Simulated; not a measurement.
# Ti: stress in a strained cell

Aim: deform Ti (equal xx and yy strain of -3 %) and compute stress, forces and field gradients with LAPW, PAW and all-electron datasets made for the crystal.

Computed with an electronic-structure code (DFT PBE, scalar-relativistic, unless a step's input says otherwise).

## (1) Starting point

Symmetry: Im-3m, No. 229, cubic system. Conventional cell: a = 3.282 Å, b = 3.282 Å, c = 3.282 Å, α = 90.00°, β = 90.00°, γ = 90.00°. Ti (site symmetry m-3m) has 8 Ti at 2.84 Å as nearest neighbours.

Coordinates:

```cif
data_structure
_symmetry_space_group_name_H-M 'Im-3m'
_symmetry_Int_Tables_number 229
_cell_length_a 3.2820
_cell_length_b 3.2820
_cell_length_c 3.2820
_cell_angle_alpha 90.000
_cell_angle_beta 90.000
_cell_angle_gamma 90.000
_cell_volume 35.35
loop_
_atom_site_label
_atom_site_type_symbol
_atom_site_symmetry_multiplicity
_atom_site_Wyckoff_symbol
_atom_site_fract_x
_atom_site_fract_y
_atom_site_fract_z
_atom_site_occupancy
Ti1 Ti 2 a 0.00000 0.00000 0.00000 1
```

The file gives the conventional cell by its symmetry; the runs use the cell typed in the input.

## (2) The deformed structure

Space group Im-3m before, I4/mmm after.

## (3) LAPW, all electrons

input.yaml reads:

```yaml
crystal:
  lattice:
    - [-1.59177, 1.59177, 1.641]
    - [1.59177, -1.59177, 1.641]
    - [1.59177, 1.59177, -1.641]
  atoms:
    - { symbol: Ti, position: [0.0, 0.0, 0.0] }
kpoints:
  mp_grid: { grid: [14, 14, 14] }
  band_path:
    path:
      - [0.0, 0.0, 0.0]
      - [0.0, 0.0, 0.5]
      - [0.25, 0.25, 0.25]
      - [0.0, 0.5, 0.0]
      - [0.0, 0.0, 0.0]
      - [0.5, 0.5, -0.5]
      - [0.485225, 0.514775, -0.485225]
      - [-0.485225, 0.485225, 0.485225]
      - [0.0, 0.0, 0.0]
    npoints: 5
scf:
  occupations: { method: fermi_dirac, width: 0.05 }
hamiltonian:
  xc: pbe
  pseudopotentials: { kind: all_electron, lapw: { basis_error: 0.00025 } }
output:
  forces: true
  stress: true
  eigenvalues: true
```

Started as:

```console
> dft run input.yaml --threads 1 --pin off --max-ram 3072MiB --backend cpu --events-out ev --progress --plain --runs-dir out
```

The log of the run, shortened:

```text
LAPW: plane waves up to 8.490 Å⁻¹, error target 2.5e-4 eV per atom; small_component_spin mean_spin; Ti in spheres of 1.393 Å, 12 of its electrons in bands, Dirac shells []
[...]
Pseudopotentials: kind: all_electron
Pseudopotential: Ti, LAPW, valence charge 12, Koelling and Harmon's equation, gaussian nucleus
Functional definition: PBE
[...]
Crystal: 1 atoms, lattice volume = 16.631 Å³
Basis set: ecut = 274.6295830360476 eV, 177 PW (Γ), exchange–correlation at level 2
Bands: 10, of which v1, the nominal top of the filled ones, is band 6 counted from 1 (5 counted from 0)
Symmetry: 16 space group operations
Space group: I4/mmm (ITA 139), of the structure as read, at distance tolerance 2.6e-5 Å
k-points: 244 of 2744
[...]
SCF iter   1: F=—  HF=-23233.373355 eV  |F-HF|=—  |Δ(HF+E_count)|=         —  Δρ=2.38e-2  dr2=6.85e-2  ethr=5.66e-4  ⟨swp⟩=2.8  Hψ=17948  notcnv=0
[...]
SCF iter   6: F=-23233.221017 eV  HF=-23233.221017 eV  |F-HF|=1.46e-8  |Δ(HF+E_count)|=   3.58e-7  Δρ=5.47e-6  dr2=3.31e-9  ethr=2.04e-9  ⟨swp⟩=2.0  Hψ=7180  notcnv=0
[...]
NSCF: frozen V_eff on 41 k-points
SCF converged after 6 iterations
Free energy (F): -23233.221017 eV
[...]
E sigma→0 (E₀):  -23233.211595 eV
Entropy (-TS):   -0.018844 eV (-18.844 meV/atom)
Fermi energy:    14.242279 eV
[...]
--- Forces (eV/Å), atoms counted from 1 ---
  atom   1  Ti    -0.00000000     0.00000000     0.00000000
[...]
--- Stress (GPa, compression-positive) ---
        4.014384       0.000000       0.000000
        0.000000       4.014384       0.000000
        0.000000       0.000000       4.664123
  P = ⅓ Tr σ = 4.2310 GPa (42.310 kbar)
--- Band table (eV; the first three rows and the last of 244) ---
  k-point 0: bands = ["-42.1590", "-17.9789", "-17.9789", "-17.9768", "8.2358", "15.2062", "15.2062", "15.4310", "16.9944", "17.2589"]
[...]
```

Run time: 8.3 s. Hardware: 1 thread of Intel Xeon 6975P-C (Granite Rapids), shared host; peak memory 0.41 GiB.

In short: pressure 4.23 GPa; no gap.

## (4) Frozen-core PAW

input.yaml reads:

```yaml
crystal:
  lattice:
    - [-1.59177, 1.59177, 1.641]
    - [1.59177, -1.59177, 1.641]
    - [1.59177, 1.59177, -1.641]
  atoms:
    - { symbol: Ti, position: [0.0, 0.0, 0.0] }
kpoints:
  mp_grid: { grid: [14, 14, 14] }
scf:
  occupations: { method: fermi_dirac, width: 0.05 }
hamiltonian:
  xc: pbe
  pseudopotentials: { kind: paw }
output:
  forces: true
  stress: true
  eigenvalues: true
  efg: { contact_densities: true }
```

Started as:

```console
> dft run input.yaml --threads 1 --pin off --max-ram 3072MiB --backend cpu --events-out ev --progress --plain --runs-dir out
```

The log of the run, shortened:

```text
[...]
Pseudopotentials: kind: paw
Pseudopotential: Ti, paw, valence charge 12, recommended cutoff 420 eV (normal)
[... 1 set-up line as earlier in the session ...]
[...]
Crystal: 1 atoms, lattice volume = 16.631 Å³
Basis set: ecut = 420 eV, 321 PW (Γ), exchange–correlation on 40×40×40 points (8 copies of the dense FFT grid, shifted against one another)
Bands: 10, of which v1, the nominal top of the filled ones, is band 6 counted from 1 (5 counted from 0)
[... 2 set-up lines as earlier in the session ...]
k-points: 244 of 2744
[...]
SCF iter   1: F=—  HF=-2499.557210 eV  |F-HF|=—  |Δ(HF+E_count)|=         —  Δρ=2.16e-3  dr2=5.30e-4  ethr=1.77e-3  ⟨swp⟩=4.4  Hψ=12876  notcnv=0
[...]
SCF iter   6: F=-2499.557056 eV  HF=-2499.557056 eV  |F-HF|=6.73e-11  |Δ(HF+E_count)|=   1.45e-8  Δρ=9.52e-7  dr2=2.91e-11  ethr=1.07e-10  ⟨swp⟩=2.0  Hψ=7424  notcnv=0
[...]
SCF converged after 6 iterations
Free energy (F): -2499.557056 eV
[...]
E sigma→0 (E₀):  -2499.547633 eV
Entropy (-TS):   -0.018845 eV (-18.845 meV/atom)
Fermi energy:    13.809194 eV
[...]
--- Forces (eV/Å), atoms counted from 1 ---
  atom   1  Ti    -0.00000000     0.00000000     0.00000000
[...]
--- Stress (GPa, compression-positive) ---
        4.028494      -0.000000      -0.000000
       -0.000000       4.028494       0.000000
        0.000000      -0.000000       4.670956
  P = ⅓ Tr σ = 4.2426 GPa (42.426 kbar)
--- PAW observables at the nuclei: V_zz in 10²¹ V/m², potentials from the cell's mean, atoms counted from 1 ---
  atom   1  Ti V_zz =    -0.061124   η = 0.0000   by run symmetry: allowed
            electrostatic potential = -2532.117824 V   contact ρ = 56791.398125 e/Å³
--- Band table (eV; the first three rows and the last of 244) ---
  k-point 0: bands = ["-42.5903", "-18.4097", "-18.4097", "-18.4076", "7.8021", "14.7725", "14.7725", "14.9973", "16.5610", "16.8257"]
[...]
```

Run time: 1.6 s. Hardware: 1 thread of Intel Xeon 6975P-C (Granite Rapids), shared host; peak memory 0.41 GiB.

Read from it: pressure 4.24 GPa; no gap; Vzz Ti -0.06 (η = 0.00) (10²¹ V/m²).

## (5) Datasets made for this crystal

input.yaml, as its differences from that of step 4:

```diff
@@ -13,3 +13,3 @@
   xc: pbe
-  pseudopotentials: { kind: paw }
+  pseudopotentials: { kind: all_electron, datasets: crystal }
 output:
```

Started as:

```console
> dft run input.yaml --threads 1 --pin off --max-ram 3072MiB --backend cpu --events-out ev --progress --plain --runs-dir out
```

The log of the run, shortened:

```text
[...]
band count auto-derived: 7 (N_el = 4.0; filled up to band 2; 6 by the electrons, moments and atoms)
[...]
[... 1 set-up line as earlier in the session ...]
Pseudopotential: Ti, paw, valence charge 12, recommended cutoff 260 eV (normal), Koelling and Harmon's equation, gaussian nucleus
[... 1 set-up line as earlier in the session ...]
[...]
Crystal: 1 atoms, lattice volume = 16.631 Å³
Basis set: ecut = 260 eV, 157 PW (Γ), exchange–correlation on 30×30×30 points (8 copies of the dense FFT grid, shifted against one another)
Bands: 7, of which v1, the nominal top of the filled ones, is band 2 counted from 1 (1 counted from 0)
[... 2 set-up lines as earlier in the session ...]
k-points: 244 of 2744
[...]
SCF iter   1: F=—  HF=-23233.441797 eV  |F-HF|=—  |Δ(HF+E_count)|=         —  Δρ=5.89e-2  dr2=5.92e-1  ethr=1.49e-2  ⟨swp⟩=2.1  Hψ=10570  notcnv=0
[...]
Fermi energy:    14.242197 eV
[...]
  The terms above E_closure are by the made datasets' own strengths, without shells solved beside the bands.
--- Forces (eV/Å), atoms counted from 1 ---
  atom   1  Ti    -0.00000000    -0.00000000     0.00000000
[...]
--- Stress (GPa, compression-positive) ---
        4.015093       0.000000      -0.000000
        0.000000       4.015093      -0.000000
       -0.000000      -0.000000       4.665073
  P = ⅓ Tr σ = 4.2318 GPa (42.318 kbar)
  It holds what live shells' own plane waves past their cutoff add
--- PAW observables at the nuclei: V_zz in 10²¹ V/m², potentials from the cell's mean, atoms counted from 1 ---
  atom   1  Ti V_zz =    -0.057597   η = 0.0000   by run symmetry: allowed
            electrostatic potential = -2532.046278 V   contact ρ = 56838.791396 e/Å³
--- Band table (eV; the first three rows and the last of 244) ---
  k-point 0: bands = ["8.2358", "15.2061", "15.2061", "15.4309", "16.9943"]
[...]
```

Run time: 3.5 s. Hardware: 1 thread of Intel Xeon 6975P-C (Granite Rapids), shared host; peak memory 0.4 GiB.

This run gives: pressure 4.23 GPa; no gap; Vzz Ti -0.06 (η = 0.00) (10²¹ V/m²).

## (6) Side by side

Stress (GPa, compression positive):

```csv
method,xx,yy,zz,yz,xz,xy
LAPW,4.01,4.01,4.66,0.00,0.00,0.00
PAW,4.03,4.03,4.67,0.00,0.00,0.00
crystal datasets,4.02,4.02,4.67,0.00,0.00,0.00
```

| method | pressure (GPa) | Vzz Ti (10²¹ V/m²) | SCF cycles, all passes |
| --- | --- | --- | --- |
| LAPW | 4.23 | – | 6 |
| PAW | 4.24 | -0.06 | 6 |
| crystal datasets | 4.23 | -0.06 | 7 |

## (7) What came out

```
                                 quantity                                           value
                                 pressure  LAPW 4.23, PAW 4.24, crystal datasets 4.23 GPa
largest shear or deviatoric stress (LAPW)                                        0.43 GPa
```

The largest part of the stress beyond the pressure is 0.43 GPa in size, in the zz component. No run of the undeformed cell stands beside it, so the pressure holds what the given cell had before the change. Crystal datasets: stress within 0.01 GPa of LAPW.
